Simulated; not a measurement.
**Li5Sn2: one candidate structure**

Where does Li5Sn2 go from the start given, structure reported for this formula (R-3m, No. 166)?

Computed with an electronic-structure code (DFT PBE, scalar-relativistic, plane waves, PAW, unless a step's input says otherwise).

### Step 1. The system as given

Symmetry: R-3m, No. 166, trigonal system. Conventional cell: a = 4.740 Å, b = 4.740 Å, c = 19.830 Å, α = 90.00°, β = 90.00°, γ = 120.00°. Around Li (site symmetry -3m) lie 8 Li at 2.87 to 2.93 Å. Around Li (site symmetry 3m) lie 4 Sn at 2.72 to 2.92 Å and 4 Li at 2.82 to 2.87 Å. Around Li (site symmetry 3m) lie 5 Li at 2.82 to 2.93 Å and 3 Sn at 2.94 Å. Sn (site symmetry 3m) is surrounded by 7 Li at 2.72 to 2.94 Å and 1 Sn at 2.88 Å.

Structure file:

```
Li Sn
1.0
     2.37000    1.36832    6.61000
    -2.37000    1.36832    6.61000
     0.00000   -2.73664    6.61000
Li Sn
5 2
Cartesian
  0.0000 0.0000 9.9150
  0.0000 0.0000 4.1643
  0.0000 0.0000 15.6657
  0.0000 0.0000 6.9802
  0.0000 0.0000 12.8498
  0.0000 0.0000 1.4416
  0.0000 0.0000 18.3884
```

### Step 2. A first look at the start

Contents of input.yaml:

```yaml
crystal:
  lattice:
    - [2.3699999104, 1.3683200862, 6.61]
    - [-2.3699999104, 1.3683200862, 6.61]
    - [0.0, -2.7366401725, 6.61]
  atoms:
    - { symbol: Li, position: [0.5, 0.5, 0.5] }
    - { symbol: Li, position: [0.21, 0.21, 0.21] }
    - { symbol: Li, position: [0.79, 0.79, 0.79] }
    - { symbol: Li, position: [0.352, 0.352, 0.352] }
    - { symbol: Li, position: [0.648, 0.648, 0.648] }
    - { symbol: Sn, position: [0.0727, 0.0727, 0.0727] }
    - { symbol: Sn, position: [0.9273, 0.9273, 0.9273] }
basis:
  ecutwfc: 420
kpoints:
  mp_grid: { grid: [6, 6, 6] }
hamiltonian:
  xc: pbe
scf:
  occupations: { method: gaussian, width: 0.1 }
  lower_state_search: "off"
output:
  forces: true
  stress: true
  eigenvalues: true
```

Run with:

```sh
$ dft run input.yaml --threads 1 --pin off --max-ram 2560MiB --backend cpu --events-out ev --progress --plain --runs-dir out
```

Output (excerpt; [...] marks lines left out):

```text
Warning: RAYON_NUM_THREADS=1 ignored (pool sized by the plan → 1); use --threads N
[...]
Pseudopotentials: kind: paw
Pseudopotential: Li, paw, valence charge 3, recommended cutoff 420 eV (normal), Li.paw
Pseudopotential: Sn, paw, valence charge 14, recommended cutoff 420 eV (normal), Sn.paw
Functional definition: PBE
[...]
Crystal: 7 atoms, lattice volume = 128.614 Å³
Basis set: ecut = 420 eV, 2489 PW (Γ), FFT grids on a1−a3, a2−a3, a3, exchange–correlation on 64×64×96 points (8 copies of the dense FFT grid, shifted against one another)
Bands: 29, of which v1, the nominal top of the filled ones, is band 22 counted from 1 (21 counted from 0)
Symmetry: 12 space group operations
Space group: R-3m (ITA 166), of the structure as read, at distance tolerance 5.0e-5 Å
k-points: 32 of 216
[...]
SCF iter   1: F=—  HF=-13074.661461 eV  |F-HF|=—  |Δ(HF+E_count)|=         —  Δρ=1.04e-3  dr2=4.24e-3  ethr=1.77e-3  ⟨swp⟩=8.1  Hψ=4849  notcnv=0
[...]
SCF iter   7: F=-13074.658779 eV  HF=-13074.658779 eV  |F-HF|=1.14e-9  |Δ(HF+E_count)|=   1.23e-8  Δρ=1.32e-6  dr2=3.28e-9  ethr=2.33e-10  ⟨swp⟩=9.6  Hψ=4156  notcnv=0
[...]
SCF converged after 7 iterations
Free energy (F): -13074.658779 eV
[...]
E sigma→0 (E₀):  -13074.657011 eV
Entropy (-TS):   -0.003536 eV (-0.505 meV/atom)
Fermi energy:    5.857302 eV
[...]
--- Forces (eV/Å), atoms counted from 1 ---
  atom   1  Li     0.00000000     0.00000000     0.00000000
  atom   2  Li    -0.00000000    -0.00000000     0.18941157
  atom   3  Li     0.00000000     0.00000000    -0.18941157
  atom   4  Li    -0.00000000    -0.00000000     0.03411632
  atom   5  Li     0.00000000     0.00000000    -0.03411632
  atom   6  Sn     0.00000000    -0.00000000     0.10513277
  atom   7  Sn     0.00000000     0.00000000    -0.10513277
[...]
--- Stress (GPa, compression-positive) ---
       -0.527612       0.000000       0.000000
        0.000000      -0.527612      -0.000000
        0.000000      -0.000000       0.060736
  P = ⅓ Tr σ = -0.3315 GPa (-3.315 kbar)
--- Band table (eV; the first three rows and the last of 32) ---
[...]
```

Wall time 7.2 s (1 thread of Arm Neoverse V2, shared host); peak memory 0.4 GiB.

The probe gives pressure -0.3 GPa, largest force 0.19 eV/Å, gap on this mesh none (metal). The gap decides the next run's mesh: 12×12×12 points.

### Step 3. The relaxation

Edit input.yaml of step 2 so:

```diff
@@ -16,3 +16,3 @@
 kpoints:
-  mp_grid: { grid: [6, 6, 6] }
+  mp_grid: { grid: [12, 12, 12] }
 hamiltonian:
@@ -21,3 +21,2 @@
   occupations: { method: gaussian, width: 0.1 }
-  lower_state_search: "off"
 output:
@@ -26 +25,6 @@
   eigenvalues: true
+relax:
+  adjacent_minimum: "off"
+  f_tol: 0.01
+  max_steps: 80
+  cell: { stress_tol: 0.05 }
```

Run with:

```sh
$ dft run input.yaml --threads 1 --pin off --max-ram 2560MiB --backend cpu --events-out ev --progress --plain --runs-dir out
```

Output:

```text
Warning: RAYON_NUM_THREADS=1 ignored (pool sized by the plan → 1); use --threads N
basis.fft_grid_basis auto: the FFT boxes are laid along the combinations [[1, 0, -1], [0, 1, -1], [0, 0, 1]] of the cell's own vectors, 4.740, 4.740 and 7.154 Å long. The dense box has 32×32×48 points. Along the cell's own vectors, as sized, it would have 48×48×48, 2.25 times as many. Of the 12 symmetry operations that the crystal satisfies within crystal.symmetry.tolerance (time reversal apart; of a slab, those that keep its plane) the dense box along the cell's own vectors carries 12, and the one as laid loses 8 of those. basis.fft_grid_basis: typed keeps the cell's own vectors: state it where this run's energies or levels are differenced outside the engine with another run's, or held beside a run that keeps those vectors.
Engine: dft, aarch64-unknown-linux-gnu
Pseudopotentials: kind: paw
Pseudopotential: Li, paw, valence charge 3, recommended cutoff 420 eV (normal), Li.paw
Pseudopotential: Sn, paw, valence charge 14, recommended cutoff 420 eV (normal), Sn.paw
Functional definition: PBE
  parameter kappa = 0.804
  parameter beta = 0.06672455060314922
  exchange = pbe_x(kappa = kappa, mu = beta*pi^2/3)
  correlation = pbe_c(beta = beta)
Crystal: 7 atoms, lattice volume = 128.614 Å³
Basis set: ecut = 420 eV, 2489 PW (Γ), FFT grids on a1−a3, a2−a3, a3, exchange–correlation on 64×64×96 points (8 copies of the dense FFT grid, shifted against one another)
Bands: 29, of which v1, the nominal top of the filled ones, is band 22 counted from 1 (21 counted from 0)
Symmetry: 12 space group operations
Space group: R-3m (ITA 166), of the structure as read, at distance tolerance 5.0e-5 Å
k-points: 189 of 1728
Non-local potential: Li, projectors of the file, l = 0: 3, l = 1: 2, l = 2: 1
Non-local potential: Sn, projectors of the file, l = 0: 2, l = 1: 2, l = 2: 2, l = 3: 2
PAW form: soft (Blöchl's): semilocal exchange-correlation on the pseudo side does not see the compensation charge
PAW one-centre angular grid: Li, 110 points (default); XC on 64 Gauss nodes
PAW one-centre angular grid: Sn, 590 points (default); XC on 64 Gauss nodes
Initial density: superposition of atomic densities (neutral atoms: chi_scale 0, normalization atom), corrected by the library's trained network
Initial wavefunctions: pseudopotential atomic-orbital guess
Functional: x = pbe(κ = 0.804, μ = 0.2195149727645171), c = pbe(β = 0.06672455060314922)
SCF iter   1: F=—  HF=-13074.673487 eV  |F-HF|=—  |Δ(HF+E_count)|=         —  Δρ=9.76e-4  dr2=3.27e-3  ethr=1.77e-3  ⟨swp⟩=8.1  Hψ=28729  notcnv=0
preconditioner: auto → Kerker (q_TF=auto, 2.273 Å⁻¹)  [metal: Δε(μ)=0.052 eV  Ē_g=6.840 eV  σ=0.100 eV  W_gap=0.28  n_scr=28 (ndim 8)  ℏωp=11.8 eV  f_vac=0.000  D(μ)=1.03/eV (n_scr^D=2)]
SCF iter   2: F=—  HF=-13074.671387 eV  |F-HF|=—  |Δ(HF+E_count)|=   2.10e-3  Δρ=6.87e-4  dr2=1.84e-3  ethr=7.60e-6  ⟨swp⟩=2.5  Hψ=9652  notcnv=0
SCF iter   3: F=—  HF=-13074.671202 eV  |F-HF|=—  |Δ(HF+E_count)|=   1.85e-4  Δρ=3.75e-4  dr2=2.67e-4  ethr=4.28e-6  ⟨swp⟩=3.0  Hψ=8190  notcnv=0
SCF iter   4: F=—  HF=-13074.671085 eV  |F-HF|=—  |Δ(HF+E_count)|=   1.17e-4  Δρ=1.90e-4  dr2=4.18e-5  ethr=6.21e-7  ⟨swp⟩=3.0  Hψ=8209  notcnv=0
SCF iter   5: F=—  HF=-13074.671090 eV  |F-HF|=—  |Δ(HF+E_count)|=   4.87e-6  Δρ=3.00e-5  dr2=2.27e-6  ethr=9.71e-8  ⟨swp⟩=2.0  Hψ=8156  notcnv=0
SCF iter   6: F=—  HF=-13074.671089 eV  |F-HF|=—  |Δ(HF+E_count)|=   3.29e-7  Δρ=8.02e-6  dr2=1.75e-7  ethr=5.29e-9  ⟨swp⟩=2.9  Hψ=8715  notcnv=0
SCF iter   7: F=-13074.671089 eV  HF=-13074.671089 eV  |F-HF|=1.79e-9  |Δ(HF+E_count)|=   1.69e-8  Δρ=1.76e-6  dr2=3.63e-9  ethr=2.33e-10  ⟨swp⟩=9.5  Hψ=24122  notcnv=0
SCF 1 converged in 7 iterations: F = -13074.671089 eV  dr2 = 3.63e-9
relax step   1: F+E_penalty+E_count = -13074.67108921 eV  Δ(F+E_penalty+E_count) = +0.000e0 eV  max|allowed force component| = 1.774e-1 eV/Å  Δτ_max = 0.0000 Å  P = -0.290 GPa  Ω = 128.614 Å³  (7 SCF iters, dr2 threshold 1.00e-7 eV, accepted)
Crystal: 7 atoms, lattice volume = 126.154 Å³
Basis set: ecut = 420 eV, 2463 PW (Γ), FFT grids on a1−a3, a2−a3, a3, exchange–correlation on 64×64×96 points (8 copies of the dense FFT grid, shifted against one another)
Initial density: handed on by an earlier stage of this run
Initial wavefunctions: those handed on with the density
iter 1 solved again at ethr=1.77e-4 eV; its pass at ethr=3.10e-3 eV (dr2=7.62e-2 eV) is discarded
SCF iter   1: F=—  HF=-13074.687024 eV  |F-HF|=—  |Δ(HF+E_count)|=         —  Δρ=5.90e-3  dr2=7.83e-2  ethr=1.77e-4  ⟨swp⟩=1.0  Hψ=31335  notcnv=0
preconditioner: auto → Kerker (q_TF=auto, 2.280 Å⁻¹)  [metal: Δε(μ)=0.023 eV  Ē_g=6.880 eV  σ=0.100 eV  W_gap=0.13  n_scr=28 (ndim 8)  ℏωp=11.9 eV  f_vac=0.000  D(μ)=1.02/eV (n_scr^D=2)]
SCF iter   2: F=—  HF=-13074.675953 eV  |F-HF|=—  |Δ(HF+E_count)|=   1.11e-2  Δρ=3.57e-3  dr2=3.57e-2  ethr=1.77e-4  ⟨swp⟩=1.0  Hψ=5481  notcnv=0
SCF iter   3: F=—  HF=-13074.666639 eV  |F-HF|=—  |Δ(HF+E_count)|=   9.31e-3  Δρ=5.60e-4  dr2=4.51e-4  ethr=8.31e-5  ⟨swp⟩=2.0  Hψ=6363  notcnv=0
SCF iter   4: F=—  HF=-13074.666705 eV  |F-HF|=—  |Δ(HF+E_count)|=   6.68e-5  Δρ=1.41e-4  dr2=5.56e-5  ethr=1.05e-6  ⟨swp⟩=2.4  Hψ=7616  notcnv=0
SCF iter   5: F=—  HF=-13074.666694 eV  |F-HF|=—  |Δ(HF+E_count)|=   1.13e-5  Δρ=4.14e-5  dr2=4.36e-6  ethr=1.29e-7  ⟨swp⟩=2.0  Hψ=8572  notcnv=0
SCF iter   6: F=-13074.666694 eV  HF=-13074.666694 eV  |F-HF|=6.99e-8  |Δ(HF+E_count)|=   5.46e-7  Δρ=1.23e-5  dr2=2.91e-7  ethr=1.63e-9  ⟨swp⟩=8.2  Hψ=26184  notcnv=0
SCF 2 converged in 6 iterations: F = -13074.666694 eV  dr2 = 2.91e-7
relax step   2: F+E_penalty+E_count = -13074.66669355 eV  Δ(F+E_penalty+E_count) = +4.396e-3 eV  max|allowed force component| = 3.126e-1 eV/Å  Δτ_max = 0.1530 Å  P = +0.133 GPa  Ω = 126.154 Å³  energy of the carried Pulay correction = +1.802e-4 eV  (6 SCF iters, dr2 threshold 7.00e-7 eV, rejected (line search))
Crystal: 7 atoms, lattice volume = 127.254 Å³
iter 1 solved again at ethr=4.62e-5 eV; its pass at ethr=3.10e-3 eV (dr2=1.99e-2 eV) is discarded
SCF iter   1: F=—  HF=-13074.696566 eV  |F-HF|=—  |Δ(HF+E_count)|=         —  Δρ=3.43e-3  dr2=2.06e-2  ethr=4.62e-5  ⟨swp⟩=1.7  Hψ=28897  notcnv=0
preconditioner: auto → Kerker (q_TF=auto, 2.277 Å⁻¹)  [metal: Δε(μ)=0.047 eV  Ē_g=6.885 eV  σ=0.100 eV  W_gap=0.26  n_scr=28 (ndim 8)  ℏωp=11.9 eV  f_vac=0.000  D(μ)=1.04/eV (n_scr^D=2)]
SCF iter   2: F=—  HF=-13074.693656 eV  |F-HF|=—  |Δ(HF+E_count)|=   2.91e-3  Δρ=2.02e-3  dr2=9.28e-3  ethr=4.62e-5  ⟨swp⟩=1.0  Hψ=5481  notcnv=0
SCF iter   3: F=—  HF=-13074.691208 eV  |F-HF|=—  |Δ(HF+E_count)|=   2.45e-3  Δρ=3.00e-4  dr2=1.19e-4  ethr=2.16e-5  ⟨swp⟩=2.0  Hψ=6279  notcnv=0
SCF iter   4: F=—  HF=-13074.691212 eV  |F-HF|=—  |Δ(HF+E_count)|=   3.84e-6  Δρ=6.92e-5  dr2=1.38e-5  ethr=2.76e-7  ⟨swp⟩=2.7  Hψ=8736  notcnv=0
SCF iter   5: F=—  HF=-13074.691193 eV  |F-HF|=—  |Δ(HF+E_count)|=   1.96e-5  Δρ=2.27e-5  dr2=1.18e-6  ethr=3.21e-8  ⟨swp⟩=2.0  Hψ=8584  notcnv=0
SCF iter   6: F=—  HF=-13074.691192 eV  |F-HF|=—  |Δ(HF+E_count)|=   4.86e-7  Δρ=8.13e-6  dr2=9.58e-8  ethr=2.74e-9  ⟨swp⟩=2.0  Hψ=8570  notcnv=0
SCF iter   7: F=—  HF=-13074.691192 eV  |F-HF|=—  |Δ(HF+E_count)|=   1.97e-8  Δρ=1.97e-6  dr2=8.39e-9  ethr=2.23e-10  ⟨swp⟩=2.8  Hψ=8143  notcnv=0
SCF iter   8: F=—  HF=-13074.691192 eV  |F-HF|=—  |Δ(HF+E_count)|=  2.47e-10  Δρ=5.25e-7  dr2=5.45e-10  ethr=1.95e-11  ⟨swp⟩=2.4  Hψ=7588  notcnv=0
SCF iter   9: F=-13074.691192 eV  HF=-13074.691192 eV  |F-HF|=5.46e-12  |Δ(HF+E_count)|=  5.64e-11  Δρ=1.04e-7  dr2=2.78e-11  ethr=1.00e-12  ⟨swp⟩=5.3  Hψ=18768  notcnv=0
SCF 3 converged in 9 iterations: F = -13074.691192 eV  dr2 = 2.78e-11
relax step   3: F+E_penalty+E_count = -13074.69119223 eV  Δ(F+E_penalty+E_count) = -2.010e-2 eV  max|allowed force component| = 1.430e-2 eV/Å  Δτ_max = 0.0746 Å  P = -0.055 GPa  Ω = 127.254 Å³  energy of the carried Pulay correction = +9.920e-5 eV  (9 SCF iters, accepted)
Crystal: 7 atoms, lattice volume = 127.031 Å³
iter 1 solved again at ethr=2.94e-7 eV; its pass at ethr=3.10e-3 eV (dr2=1.27e-4 eV) is discarded
SCF iter   1: F=—  HF=-13074.691508 eV  |F-HF|=—  |Δ(HF+E_count)|=         —  Δρ=2.68e-4  dr2=1.45e-4  ethr=2.94e-7  ⟨swp⟩=2.3  Hψ=28441  notcnv=0
preconditioner: auto → Kerker (q_TF=auto, 2.278 Å⁻¹)  [metal: Δε(μ)=0.046 eV  Ē_g=6.886 eV  σ=0.100 eV  W_gap=0.25  n_scr=28 (ndim 8)  ℏωp=11.9 eV  f_vac=0.000  D(μ)=1.02/eV (n_scr^D=2)]
SCF iter   2: F=—  HF=-13074.691494 eV  |F-HF|=—  |Δ(HF+E_count)|=   1.42e-5  Δρ=1.66e-4  dr2=6.65e-5  ethr=2.94e-7  ⟨swp⟩=1.0  Hψ=5481  notcnv=0
SCF iter   3: F=—  HF=-13074.691456 eV  |F-HF|=—  |Δ(HF+E_count)|=   3.83e-5  Δρ=2.96e-5  dr2=1.83e-6  ethr=1.55e-7  ⟨swp⟩=2.0  Hψ=6370  notcnv=0
SCF iter   4: F=—  HF=-13074.691452 eV  |F-HF|=—  |Δ(HF+E_count)|=   3.69e-6  Δρ=1.25e-5  dr2=2.19e-7  ethr=4.26e-9  ⟨swp⟩=2.5  Hψ=7786  notcnv=0
SCF iter   5: F=-13074.691452 eV  HF=-13074.691452 eV  |F-HF|=9.06e-10  |Δ(HF+E_count)|=   3.03e-8  Δρ=2.12e-6  dr2=6.54e-9  ethr=2.97e-11  ⟨swp⟩=3.7  Hψ=21049  notcnv=0
SCF 4 converged in 5 iterations: F = -13074.691452 eV  dr2 = 6.54e-9
relax step   4: F+E_penalty+E_count = -13074.69145213 eV  Δ(F+E_penalty+E_count) = -2.599e-4 eV  max|allowed force component| = 3.825e-3 eV/Å  Δτ_max = 0.0081 Å  P = +0.010 GPa  Ω = 127.031 Å³  energy of the carried Pulay correction = +1.155e-4 eV  (5 SCF iters, dr2 threshold 1.28e-8 eV, accepted)
Initial wavefunctions: pseudopotential atomic-orbital guess (no wavefunctions were taken with the density)
iter 1 solved again at ethr=2.15e-7 eV; its pass at ethr=3.10e-3 eV (dr2=9.22e-5 eV) is discarded
SCF iter   1: F=—  HF=-13074.691359 eV  |F-HF|=—  |Δ(HF+E_count)|=         —  Δρ=8.21e-6  dr2=2.27e-8  ethr=2.15e-7  ⟨swp⟩=3.0  Hψ=40383  notcnv=0
eigensolver tolerance schedule: the retry pair's looser diagonalisation over-reported the residual by 4070.19 of it (diagonalisation noise at 0.39 of the residual, at the tolerance the schedule requests for it); recorded, not acted on — ethr = c·dr2/N_el stays at c = 1.0e-1
SCF iter   2: F=—  HF=-13074.691341 eV  |F-HF|=—  |Δ(HF+E_count)|=   1.88e-5  Δρ=4.04e-6  dr2=6.20e-9  ethr=5.27e-11  ⟨swp⟩=3.3  Hψ=10660  notcnv=0
SCF iter   3: F=—  HF=-13074.691341 eV  |F-HF|=—  |Δ(HF+E_count)|=   7.43e-9  Δρ=1.27e-6  dr2=1.32e-9  ethr=1.44e-11  ⟨swp⟩=3.0  Hψ=8631  notcnv=0
SCF iter   4: F=—  HF=-13074.691341 eV  |F-HF|=—  |Δ(HF+E_count)|=  6.44e-10  Δρ=2.26e-7  dr2=1.47e-10  ethr=3.07e-12  ⟨swp⟩=2.0  Hψ=6691  notcnv=0
SCF iter   5: F=-13074.691341 eV  HF=-13074.691341 eV  |F-HF|=9.09e-12  |Δ(HF+E_count)|=  2.00e-11  Δρ=8.57e-8  dr2=2.10e-11  ethr=1.00e-12  ⟨swp⟩=5.9  Hψ=19449  notcnv=0
SCF 5 converged in 5 iterations: F = -13074.691341 eV  dr2 = 2.10e-11
relax step   5: F+E_penalty+E_count = -13074.69134069 eV  Δ(F+E_penalty+E_count) = +1.114e-4 eV  max|allowed force component| = 3.824e-3 eV/Å  Δτ_max = 0.0000 Å  P = +0.010 GPa  Ω = 127.031 Å³  stress off target by 1.15e-2 GPa  SCF on the basis re-selected at this cell (its energy is not comparable with the rows above)  (5 SCF iters)
basis re-selected at this cell: Δ(F+E_penalty+E_count) = +1.114e-4 eV, ΔP = -0.000 GPa vs the last step (what re-selecting the basis moved, of the pressure what is left beyond the Pulay correction that the steps carried, after the strain that the cell walked since its last selection, with what the two solves' SCF thresholds leave and, on support functions, any second-order correction that the steps lacked; it is no measure of the basis error at this ecutwfc). This SCF's stress stands 1.15e-2 GPa from its target on what of the cell is left free (relax.cell.stress_tol is 5.00e-2 GPa) and its largest allowed force component is 3.82e-3 eV/Å (relax.f_tol is 1.00e-2 eV/Å): within both
SCF converged after 5 iterations
Free energy (F): -13074.691341 eV
Harris-Foulkes:  -13074.691341 eV  (|F-HF|=9.09e-12)
Internal energy: -13074.686222 eV  (E = F + TS)
E sigma→0 (E₀):  -13074.688781 eV
Entropy (-TS):   -0.005118 eV (-0.731 meV/atom)
Fermi energy:    5.911928 eV
--- Per-component energies (eV) ---
  E_band       = -677.495761
  E_kinetic    = 484.688664
  E_local      = -2856.474417  (includes V_loc(G=0)·N_el)
  E_nonlocal   = -230.233805
  E_hartree    = 1482.723494
  E_xc         = -818.152703
  E_vxc        = -260.953952  (∫ρ·V_xc dr)
  E_paw        = -8381.187407  (= ΣΔE_a)
  E_vpaw       = -779.969335  (= ΣTr[D̂ρ^β])
  E_aug_tail   = 0.000096  (compensation charges beyond the density's cutoff)
  E_ewald      = -2756.050144
  E_smearing   = -0.005118  (= −TS)
  E_closure    = 0.000000  (closes the sum)
  Σ components = -13074.691341   (vs F -13074.691341, Δ=0.00e0)
--- Forces (eV/Å), atoms counted from 1 ---
  atom   1  Li    -0.00000000    -0.00000000     0.00000000
  atom   2  Li     0.00000000     0.00000000    -0.00249102
  atom   3  Li    -0.00000000    -0.00000000     0.00249102
  atom   4  Li     0.00000000    -0.00000000     0.00382427
  atom   5  Li     0.00000000     0.00000000    -0.00382427
  atom   6  Sn     0.00000000    -0.00000000     0.00354167
  atom   7  Sn    -0.00000000     0.00000000    -0.00354167
  max |Σ_I F_I| component: 5.20e-18 eV/Å
--- Stress (GPa, compression-positive) ---
        0.011451       0.000000       0.000000
        0.000000       0.011451       0.000000
        0.000000       0.000000       0.007069
  P = ⅓ Tr σ = 0.0100 GPa (0.100 kbar)
--- Band table (eV; the first three rows and the last of 189) ---
  k-point 0: bands = ["-40.8728", "-40.5976", "-40.5773", "-40.3797", "-40.3760", "-15.2975", "-15.1706", "-15.1706", "-15.0908", "-15.0908", "-15.0741", "-15.0741", "-15.0729", "-15.0729", "-15.0385", "-2.7996", "-0.4712", "2.2929", "5.7212", "5.7212", "6.6555", "6.6555", "8.0510", "8.3374", "8.3374", "8.4837", "8.8425", "8.8425", "10.2059"]
  k-point 1: bands = ["-40.8727", "-40.5973", "-40.5776", "-40.3796", "-40.3761", "-15.2973", "-15.1709", "-15.1706", "-15.0906", "-15.0905", "-15.0740", "-15.0738", "-15.0729", "-15.0728", "-15.0384", "-2.7651", "-0.4481", "2.3420", "5.2205", "5.5607", "6.3203", "6.5024", "8.1458", "8.4505", "8.5007", "8.7372", "9.0699", "9.2670", "10.2348"]
  k-point 2: bands = ["-40.8727", "-40.5964", "-40.5785", "-40.3795", "-40.3763", "-15.2968", "-15.1717", "-15.1707", "-15.0901", "-15.0897", "-15.0739", "-15.0732", "-15.0728", "-15.0723", "-15.0380", "-2.6660", "-0.3824", "2.4813", "4.3516", "5.2421", "5.6384", "6.1111", "7.9912", "8.3325", "9.0052", "9.4305", "9.7440", "10.0729", "10.2221"]
  k-point 188: bands = ["-40.8727", "-40.5977", "-40.5772", "-40.3798", "-40.3759", "-15.2954", "-15.1738", "-15.1738", "-15.0887", "-15.0887", "-15.0736", "-15.0736", "-15.0722", "-15.0722", "-15.0406", "-2.5056", "-1.3591", "4.7067", "5.3892", "5.3892", "5.7079", "7.2058", "7.2058", "7.9939", "8.1907", "8.1907", "9.2861", "9.6868", "9.6868"]
--- Relaxed structure (4 steps of the walk, 3 accepted, 1 SCFs on fresh bases) ---
  F+E_penalty+E_count = -13074.69134069 eV   max|allowed force component| = 3.824e-3 eV/Å   (the final SCF, on the basis selected at the relaxed cell)
  cell:  # Å, volume = 127.0315 Å³
    - [2.3581055367082486, 1.3614528663794265, 6.59468731523185]
    - [-2.3581055367082486, 1.3614528663794265, 6.59468731523185]
    - [-5.220738501524679e-35, -2.7229057328087376, 6.5946873152215515]
  atoms:
    - { symbol: Li, position: [0.49999999999999994, 0.49999999999999994, 0.49999999999999994] }
    - { symbol: Li, position: [0.21411247123009156, 0.21411247123009156, 0.21411247123009156] }
    - { symbol: Li, position: [0.7858875287699084, 0.7858875287699084, 0.7858875287699084] }
    - { symbol: Li, position: [0.3543097090001857, 0.3543097090001857, 0.3543097090001858] }
    - { symbol: Li, position: [0.6456902909998142, 0.6456902909998142, 0.6456902909998141] }
    - { symbol: Sn, position: [0.07379005766810388, 0.07379005766810388, 0.07379005766810388] }
    - { symbol: Sn, position: [0.9262099423318961, 0.9262099423318961, 0.9262099423318962] }
```

Wall time 3.7 min (1 thread of Arm Neoverse V2, shared host); peak memory 0.76 GiB.

The steps of the relaxation:

```
step  E - E(step 1) (eV/cell)  largest force component (eV/Å)  pressure (GPa)  volume (Å³)
   1                   0.0000                          0.1774           -0.29       128.61
   2                   0.0044                          0.3126            0.13       126.15
   3                  -0.0201                          0.0143           -0.06       127.25
   4                  -0.0204                          0.0038            0.01       127.03
   5                  -0.0203                          0.0038            0.01       127.03
```

Step 1 is the start. Step 5 repeats the geometry before it on a plane-wave basis chosen anew for that cell, so its energy need not be comparable with the rows above. Step 2 was tried and not accepted.

Lengths and angles in the start's conventional setting:

|  | before | after | change |
| --- | --- | --- | --- |
| a (Å) | 4.740 | 4.716 | -0.5 % |
| b (Å) | 4.740 | 4.716 | -0.5 % |
| c (Å) | 19.830 | 19.784 | -0.2 % |
| volume (Å³/atom) | 18.37 | 18.15 | -1.2 % |
| shortest distance (Å) | 2.723 | 2.774 | +1.9 % |
| space group (0.01 Å) | R-3m | R-3m | same |

The run keeps the 12 symmetry operations of the start, so it could not have lowered the symmetry.

### Step 4. Results

Formation energies count from the elements, computed with the same settings in runs not shown here.

| quantity | value |
| --- | --- |
| cell (conventional) | a = 4.716 Å, b = 4.716 Å, c = 19.784 Å, α = 90.00°, β = 90.00°, γ = 120.00° |
| space group | R-3m (No. 166) |
| volume | 18.15 Å³/atom |
| gap on the mesh | none (metal) |
| formation energy from the elements | -0.405 eV/atom |

In words: The space group stayed R-3m, and from the first guess the volume went from 18.37 to 18.15 Å³/atom. With -0.40 eV/atom it lies under the elements, which doesn't yet make it stable against other compounds of them.
